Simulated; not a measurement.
# TiHg (P4/mmm): convergence with wavefunction cutoff

Aim: find how far wavefunction cutoff must go before the results for TiHg settle, at LDA. This setting moves, with any that are tied to it; all else stays.

All numbers are computed with an electronic-structure code; they aren't measurements. Logs are shortened: lines on timing, memory, paths and dates and some standing lists are left out, and cuts for length are marked.

**1. The structure**

Symmetry: P4/mmm, No. 123, tetragonal system. Conventional cell: a = 3.009 Å, b = 3.009 Å, c = 4.041 Å, α = 90.00°, β = 90.00°, γ = 90.00°. Hg (site symmetry 4/mmm) has 8 Ti at 2.93 Å and 4 Hg at 3.01 Å as nearest neighbours. Around Ti (site symmetry 4/mmm) lie 8 Hg at 2.93 Å and 4 Ti at 3.01 Å.

**2. With wavefunction cutoff 200 eV**

The input, input.yaml:

```yaml
crystal:
  lattice:
    - [3.009, 0.0, 0.0]
    - [0.0, 3.009, 0.0]
    - [0.0, 0.0, 4.041]
  atoms:
    - { symbol: Hg, position: [0.0, 0.0, 0.0] }
    - { symbol: Ti, position: [0.5, 0.5, 0.5] }
hamiltonian:
  xc: lda
  pseudopotentials: { kind: paw_fr }
magnetization:
  noncollinear: true
  spin_orbit: true
kpoints:
  mp_grid: { grid: [7, 7, 6] }
scf:
  occupations: { method: fermi_dirac, width: 0.1 }
output:
  forces: true
  stress: true
  eigenvalues: true
basis:
  ecutwfc: "200 eV"
```

Potentials or basis: built-in PAW.

Run with:

```console
dft run input.yaml --threads 2 --pin off --max-ram 5632MiB --backend cpu --events-out ev --progress --plain --runs-dir out
```

Output:

```text
Warning: basis.ecutwfc = 200 eV is below the records' recommended 420 eV, and the density's cutoff is lower with it unless basis.ecutrho_ratio is high enough to keep the records' density cutoff: compare with a run at a higher cutoff
Warning: RAYON_NUM_THREADS=2 ignored (pool sized by the plan → 2); use --threads N
Engine: dft, aarch64-unknown-linux-gnu
Pseudopotentials: kind: paw_fr
Pseudopotential: Hg, paw_fr, valence charge 20, recommended cutoff 420 eV (normal), Hg.paw#standard-fr
Pseudopotential: Ti, paw_fr, valence charge 12, recommended cutoff 420 eV (normal), Ti.paw#standard-fr
Functional definition: SPW92
  exchange = slater_x
  correlation = pw_c
non-collinear run that drives no moment, with spin-orbit: no starting moment large enough to seed its density (crystal.atoms[].spin), no starting occupations that ask for one, no magnetisation constraint and no magnetic field, so the semilocal B_xc is pinned to zero
Crystal: 2 atoms, lattice volume = 36.588 Å³
Basis set: ecut = 200 eV, 229 PW (Γ)
Bands: 40, of which v1, the nominal top of the filled ones, is band 32 counted from 1 (31 counted from 0)
Symmetry: 16 space group operations + 16 with time reversal
Magnetic group: BNS 123.340 (UNI 1000), of the structure as read, at distance tolerance 3.3e-5 Å
k-points: 40 of 294
Projection manifold: j_resolved (fully-relativistic pseudo-atomic orbitals)
Non-local potential: Hg, projectors of the file, l = 0: 3, l = 1: 4, l = 2: 4, l = 3: 2
Non-local potential: Ti, projectors of the file, l = 0: 3, l = 1: 4, l = 2: 6, l = 3: 2
PAW form: soft (Blöchl's): semilocal exchange-correlation on the pseudo side does not see the compensation charge
PAW frozen core: Hg, regenerated for the run's functional, and the local potential with it (the file was generated under x = pbe(κ = 0.804, μ = 0.2195149727645171), c = pbe(β = 0.06672455060314922))
PAW frozen core: Ti, regenerated for the run's functional, and the local potential with it (the file was generated under x = pbe(κ = 0.804, μ = 0.2195149727645171), c = pbe(β = 0.06672455060314922))
PAW one-centre angular grid: Hg, 590 points (default); XC on 64 Gauss nodes
PAW one-centre angular grid: Ti, 590 points (default); XC on 64 Gauss nodes
Initial density: superposition of atomic densities (chi_scale 0.1, normalization cell, long waves kept (reshape's long-wave potential 0.00 eV rms))
Initial wavefunctions: pseudopotential atomic-orbital guess
Functional: x = slater, c = lda
SCF iter   1: F=—  HF=-16001.297585 eV  |F-HF|=—  |Δ(HF+E_count)|=         —  Δρ=2.04e-1  dr2=2.15e1  dr2_m=0.00e0 (ungated)  ethr=3.10e-3  |M|=0.00e0 ∫|m|=0.00e0 μB  |m|>n=0.0e0 m-floor=0.0e0 τ_xc=0.0e0  β_m=0.30  ⟨swp⟩=6.5  Hψ=3489  notcnv=0
preconditioner: auto → Kerker (q_TF=auto, 2.668 Å⁻¹)  [metal: Δε(μ)=0.041 eV  Ē_g=5.514 eV  σ=0.100 eV  W_gap=0.10  n_scr=14 (ndim 8)  ℏωp=24.6 eV  f_vac=0.000  D(μ)=2.12/eV (n_scr^D=20)]
spin=Noncollinear: Kerker preconditioning applied to the charge; magnetization (m_x, m_y, m_z) channels mix plain (no charge-response kernel on spin).
SCF iter   2: F=—  HF=-15997.720801 eV  |F-HF|=—  |Δ(HF+E_count)|=    3.58e0  Δρ=1.15e-1  dr2=6.42e0  dr2_m=0.00e0 (ungated)  ethr=3.10e-3  |M|=0.00e0 ∫|m|=0.00e0 μB  |m|>n=0.0e0 m-floor=0.0e0 τ_xc=0.0e0  β_m=0.47  ⟨swp⟩=2.0  Hψ=1720  notcnv=0  defer=2
SCF iter   3: F=—  HF=-15995.761478 eV  |F-HF|=—  |Δ(HF+E_count)|=    1.96e0  Δρ=2.42e-2  dr2=4.97e-1  dr2_m=0.00e0 (ungated)  ethr=3.10e-3  |M|=0.00e0 ∫|m|=0.00e0 μB  |m|>n=0.0e0 m-floor=0.0e0 τ_xc=0.0e0  β_m=0.55  ⟨swp⟩=2.0  Hψ=1753  notcnv=0  defer=2
SCF iter   4: F=—  HF=-15995.668785 eV  |F-HF|=—  |Δ(HF+E_count)|=   9.27e-2  Δρ=1.06e-2  dr2=7.54e-2  dr2_m=0.00e0 (ungated)  ethr=1.55e-3  |M|=0.00e0 ∫|m|=0.00e0 μB  |m|>n=0.0e0 m-floor=0.0e0 τ_xc=0.0e0  β_m=0.78  ⟨swp⟩=2.6  Hψ=1520  notcnv=0
SCF iter   5: F=—  HF=-15995.653896 eV  |F-HF|=—  |Δ(HF+E_count)|=   1.49e-2  Δρ=3.44e-3  dr2=5.92e-3  dr2_m=0.00e0 (ungated)  ethr=2.36e-4  |M|=0.00e0 ∫|m|=0.00e0 μB  |m|>n=0.0e0 m-floor=0.0e0 τ_xc=0.0e0  β_m=0.89  ⟨swp⟩=2.1  Hψ=1119  notcnv=0
SCF iter   6: F=—  HF=-15995.652438 eV  |F-HF|=—  |Δ(HF+E_count)|=   1.46e-3  Δρ=7.41e-4  dr2=2.50e-4  dr2_m=0.00e0 (ungated)  ethr=1.85e-5  |M|=0.00e0 ∫|m|=0.00e0 μB  |m|>n=0.0e0 m-floor=0.0e0 τ_xc=0.0e0  β_m=0.94  ⟨swp⟩=2.0  Hψ=1214  notcnv=0
SCF iter   7: F=—  HF=-15995.652376 eV  |F-HF|=—  |Δ(HF+E_count)|=   6.17e-5  Δρ=2.23e-4  dr2=2.92e-5  dr2_m=0.00e0 (ungated)  ethr=7.82e-7  |M|=0.00e0 ∫|m|=0.00e0 μB  |m|>n=0.0e0 m-floor=0.0e0 τ_xc=0.0e0  β_m=0.97  ⟨swp⟩=2.0  Hψ=918  notcnv=0
SCF iter   8: F=—  HF=-15995.652375 eV  |F-HF|=—  |Δ(HF+E_count)|=   8.84e-7  Δρ=5.71e-5  dr2=9.17e-7  dr2_m=0.00e0 (ungated)  ethr=9.12e-8  |M|=0.00e0 ∫|m|=0.00e0 μB  |m|>n=0.0e0 m-floor=0.0e0 τ_xc=0.0e0  β_m=0.99  ⟨swp⟩=2.1  Hψ=980  notcnv=0
SCF iter   9: F=-15995.652375 eV  HF=-15995.652375 eV  |F-HF|=6.13e-10  |Δ(HF+E_count)|=   1.65e-7  Δρ=1.08e-5  dr2=2.58e-8  dr2_m=0.00e0 (ungated)  ethr=3.13e-10  |M|=0.00e0 ∫|m|=0.00e0 μB  |m|>n=0.0e0 m-floor=0.0e0 τ_xc=0.0e0  ⟨swp⟩=4.8  Hψ=2689  notcnv=0
SCF 1 converged in 9 iterations: F = -15995.652375 eV  dr2 = 2.58e-8
SCF converged after 9 iterations
Magnetization: |M| = 0.0000 μB,  M = (+0.0000, +0.0000, +0.0000) μB
Absolute magnetization: 0.0000 μB (∫|m|)
  site 0: m = (+0.0000, +0.0000, +0.0000) μB, |m| = 0.0000 μB  (R = 1.21 Å)
  site 1: m = (+0.0000, +0.0000, +0.0000) μB, |m| = 0.0000 μB  (R = 1.21 Å)
Free energy (F): -15995.652375 eV
Harris-Foulkes:  -15995.652375 eV  (|F-HF|=6.13e-10)
Internal energy: -15995.568351 eV  (E = F + TS)
E sigma→0 (E₀):  -15995.610363 eV
Entropy (-TS):   -0.084024 eV (-42.012 meV/atom)
Fermi energy:    16.461973 eV
--- Per-component energies (eV) ---
  E_band       = -535.700832
  E_kinetic    = 913.976496
  E_local      = -3089.801197  (includes V_loc(G=0)·N_el)
  E_nonlocal   = 41.615290
  E_hartree    = 1298.173221
  E_xc         = -325.403347
  E_vxc        = -396.640173  (∫ρ·V_xc dr)
  E_paw        = -10665.301784  (= ΣΔE_a)
  E_vpaw       = -601.202408  (= ΣTr[D̂ρ^β])
  E_aug_tail   = 0.005977  (compensation charges beyond the density's cutoff)
  E_ewald      = -4169.745453
  E_core_change = 0.912446  (= ΣΔE_core)
  E_smearing   = -0.084024  (= −TS)
  E_closure    = 0.000000  (closes the sum)
  Σ components = -15995.652375   (vs F -15995.652375, Δ=0.00e0)
--- Forces (eV/Å), atoms counted from 1 ---
  atom   1  Hg    -0.00000000     0.00000000     0.00000000
  atom   2  Ti     0.00000000    -0.00000000    -0.00000000
  max |Σ_I F_I| component: 4.02e-29 eV/Å
--- Stress (GPa, compression-positive) ---
        5.383558      -0.000000       0.000000
       -0.000000       5.383558       0.000000
        0.000000       0.000000       9.273123
  P = ⅓ Tr σ = 6.6801 GPa (66.801 kbar)
--- Band table (eV; the first three rows and the last of 40) ---
  k-point 0: bands = ["-102.4661", "-102.4661", "-63.8232", "-63.8232", "-44.8985", "-44.8985", "-44.8571", "-44.8571", "-41.8856", "-41.8856", "-18.0847", "-18.0847", "-17.4157", "-17.4157", "-17.2017", "-17.2017", "6.6533", "6.6533", "6.7288", "6.7288", "7.3270", "7.3270", "9.0275", "9.0275", "9.1478", "9.1478", "9.9703", "9.9703", "16.0371", "16.0371", "16.0613", "16.0613", "17.7565", "17.7565", "18.4797", "18.4797", "18.5370", "18.5370", "19.2643", "19.2643"]
  k-point 1: bands = ["-102.4954", "-102.4954", "-63.8843", "-63.8843", "-44.9294", "-44.9294", "-44.9258", "-44.9258", "-41.8863", "-41.8863", "-18.1371", "-18.1371", "-17.4868", "-17.4868", "-17.3052", "-17.3052", "6.5832", "6.5832", "6.6915", "6.6915", "7.5336", "7.5336", "8.9993", "8.9993", "9.0336", "9.0336", "9.8472", "9.8472", "15.0919", "15.0919", "15.7210", "15.7210", "17.3995", "17.3995", "18.2324", "18.2324", "18.2967", "18.2967", "19.1294", "19.1294"]
  k-point 2: bands = ["-102.4992", "-102.4992", "-63.8988", "-63.8988", "-44.9581", "-44.9581", "-44.9197", "-44.9197", "-41.8854", "-41.8854", "-18.1510", "-18.1510", "-17.5078", "-17.5078", "-17.3467", "-17.3467", "6.5773", "6.5773", "6.8109", "6.8109", "8.1254", "8.1254", "8.9841", "8.9841", "9.3325", "9.3325", "9.7834", "9.7834", "13.1100", "13.1100", "15.5370", "15.5370", "17.3004", "17.3004", "17.7446", "17.7446", "17.8269", "17.8269", "18.9660", "18.9660"]
  k-point 39: bands = ["-102.4547", "-102.4547", "-63.8047", "-63.8047", "-44.9258", "-44.9258", "-44.8511", "-44.8511", "-41.8374", "-41.8374", "-18.1507", "-18.1507", "-17.5083", "-17.5083", "-17.3213", "-17.3213", "7.0989", "7.0989", "7.1918", "7.1918", "8.5661", "8.5661", "9.4723", "9.4723", "10.4985", "10.4985", "13.8701", "13.8701", "14.5941", "14.5941", "15.1875", "15.1875", "17.9946", "17.9946", "18.1589", "18.1589", "19.9600", "19.9600", "21.2825", "21.2825"]
```

Wall time 2.5 s (2 threads of Arm Neoverse V1, shared host); peak memory 0.4 GiB.

What came out:

| Quantity | Value |
| --- | --- |
| Free energy | -15995.6524 eV |
| Pressure | 6.7 GPa |
| Band gap on the k mesh | none (metal or under the smearing width) |

**3. With wavefunction cutoff 250 eV**

input.yaml: that of step 2 with these lines changed.

```diff
@@ -23,2 +23,2 @@
 basis:
-  ecutwfc: "200 eV"
+  ecutwfc: "250 eV"
```

Potentials or basis: built-in PAW.

Run with:

```console
dft run input.yaml --threads 2 --pin off --max-ram 5632MiB --backend cpu --events-out ev --progress --plain --runs-dir out
```

It took 2.8 s on 2 threads of Arm Neoverse V1, shared host; peak memory 0.42 GiB.

What came out:

| Property | Result |
| --- | --- |
| Free energy | -16009.8021 eV |
| Pressure | -8.3 GPa |
| Band gap on the k mesh | none (metal or under the smearing width) |

**4. With wavefunction cutoff 300 eV**

input.yaml: that of step 3 with these lines changed.

```diff
@@ -23,2 +23,2 @@
 basis:
-  ecutwfc: "250 eV"
+  ecutwfc: "300 eV"
```

Run with:

```console
dft run input.yaml --threads 2 --pin off --max-ram 5632MiB --backend cpu --events-out ev --progress --plain --runs-dir out
```

Run time: 3.6 s. Hardware: 2 threads of Arm Neoverse V1, shared host; peak memory 0.44 GiB.

What came out:

```
Free energy            : -16012.0186 eV
Pressure               : -7.9 GPa
Band gap on the k mesh : none (metal or under the smearing width)
```

**5. With wavefunction cutoff 350 eV**

input.yaml: that of step 4 with these lines changed.

```diff
@@ -23,2 +23,2 @@
 basis:
-  ecutwfc: "300 eV"
+  ecutwfc: "350 eV"
```

Run with:

```console
dft run input.yaml --threads 2 --pin off --max-ram 5632MiB --backend cpu --events-out ev --progress --plain --runs-dir out
```

Wall time 4.3 s (2 threads of Arm Neoverse V1, shared host); peak memory 0.45 GiB.

What came out:

```yaml
Free_energy: -16012.3025 eV
Pressure: -7.6 GPa
Band_gap_on_the_k_mesh: none (metal or under the smearing width)
```

**6. With wavefunction cutoff 400 eV**

input.yaml: that of step 5 with these lines changed.

```diff
@@ -23,2 +23,2 @@
 basis:
-  ecutwfc: "350 eV"
+  ecutwfc: "400 eV"
```

Potentials or basis: built-in PAW.

Run with:

```console
dft run input.yaml --threads 2 --pin off --max-ram 5632MiB --backend cpu --events-out ev --progress --plain --runs-dir out
```

Wall time 5 s (2 threads of Arm Neoverse V1, shared host); peak memory 0.47 GiB.

It converged, with:

```yaml
Free_energy: -16012.3246 eV
Pressure: -7.7 GPa
Band_gap_on_the_k_mesh: none (metal or under the smearing width)
```

**7. With wavefunction cutoff 450 eV**

input.yaml: that of step 6 with these lines changed.

```diff
@@ -23,2 +23,2 @@
 basis:
-  ecutwfc: "400 eV"
+  ecutwfc: "450 eV"
```

Run with:

```console
dft run input.yaml --threads 2 --pin off --max-ram 5632MiB --backend cpu --events-out ev --progress --plain --runs-dir out
```

It took 6.1 s on 2 threads of Arm Neoverse V1, shared host; peak memory 0.49 GiB.

It converged, with:

| Property | Result |
| --- | --- |
| Free energy | -16012.3264 eV |
| Pressure | -7.7 GPa |
| Band gap on the k mesh | none (metal or under the smearing width) |

**8. With wavefunction cutoff 500 eV**

input.yaml: that of step 7 with these lines changed.

```diff
@@ -23,2 +23,2 @@
 basis:
-  ecutwfc: "450 eV"
+  ecutwfc: "500 eV"
```

Run with:

```console
dft run input.yaml --threads 2 --pin off --max-ram 5632MiB --backend cpu --events-out ev --progress --plain --runs-dir out
```

Wall time 6.5 s (2 threads of Arm Neoverse V1, shared host); peak memory 0.5 GiB.

It converged, with:

```
Free energy            : -16012.3271 eV
Pressure               : -7.7 GPa
Band gap on the k mesh : none (metal or under the smearing width)
```

**9. With wavefunction cutoff 600 eV**

input.yaml: that of step 8 with these lines changed.

```diff
@@ -23,2 +23,2 @@
 basis:
-  ecutwfc: "500 eV"
+  ecutwfc: "600 eV"
```

Potentials or basis: built-in PAW.

Run with:

```console
dft run input.yaml --threads 2 --pin off --max-ram 5632MiB --backend cpu --events-out ev --progress --plain --runs-dir out
```

It took 8.6 s on 2 threads of Arm Neoverse V1, shared host; peak memory 0.54 GiB.

Results (log left out):

```
Free energy            : -16012.3277 eV
Pressure               : -7.7 GPa
Band gap on the k mesh : none (metal or under the smearing width)
```

**10. With wavefunction cutoff 800 eV**

input.yaml: that of step 9 with these lines changed.

```diff
@@ -23,2 +23,2 @@
 basis:
-  ecutwfc: "600 eV"
+  ecutwfc: "800 eV"
```

Run with:

```console
dft run input.yaml --threads 2 --pin off --max-ram 5632MiB --backend cpu --events-out ev --progress --plain --runs-dir out
```

It took 13 s on 2 threads of Arm Neoverse V1, shared host; peak memory 0.62 GiB.

The run converged. Its results:

- Free energy: -16012.3282 eV
- Pressure: -7.7 GPa
- Band gap on the k mesh: none (metal or under the smearing width)

**11. The series at a glance**

```
wavefunction cutoff  energy less the tightest run, at zero smearing (meV/atom)  pressure (GPa)  SCF cycles  CPU time (s)  peak memory (GiB)
             200 eV                                                    8336.07            6.68           9           4.6                0.4
             250 eV                                                    1263.15           -8.30           9           5.3               0.42
             300 eV                                                     154.86           -7.94           9           6.8               0.44
             350 eV                                                      12.85           -7.63           9           8.2               0.45
             400 eV                                                       1.78           -7.68           9           9.5               0.47
             450 eV                                                       0.89           -7.69           9            11               0.49
             500 eV                                                       0.55           -7.69           9            12                0.5
             600 eV                                                       0.24           -7.69           9            17               0.54
             800 eV                                                       0.00           -7.69           9            25               0.62
```

Against the tightest run, the energy stays within 1 meV/atom from 450 eV on; the pressure stays within 0.1 GPa from 350 eV on. The tightest run that finished is the yardstick and may itself not be fully converged.

Caveats: the PAW data sets come from PBE, with cores solved anew for the run's functional, which leaves a small shift of forces and pressure.
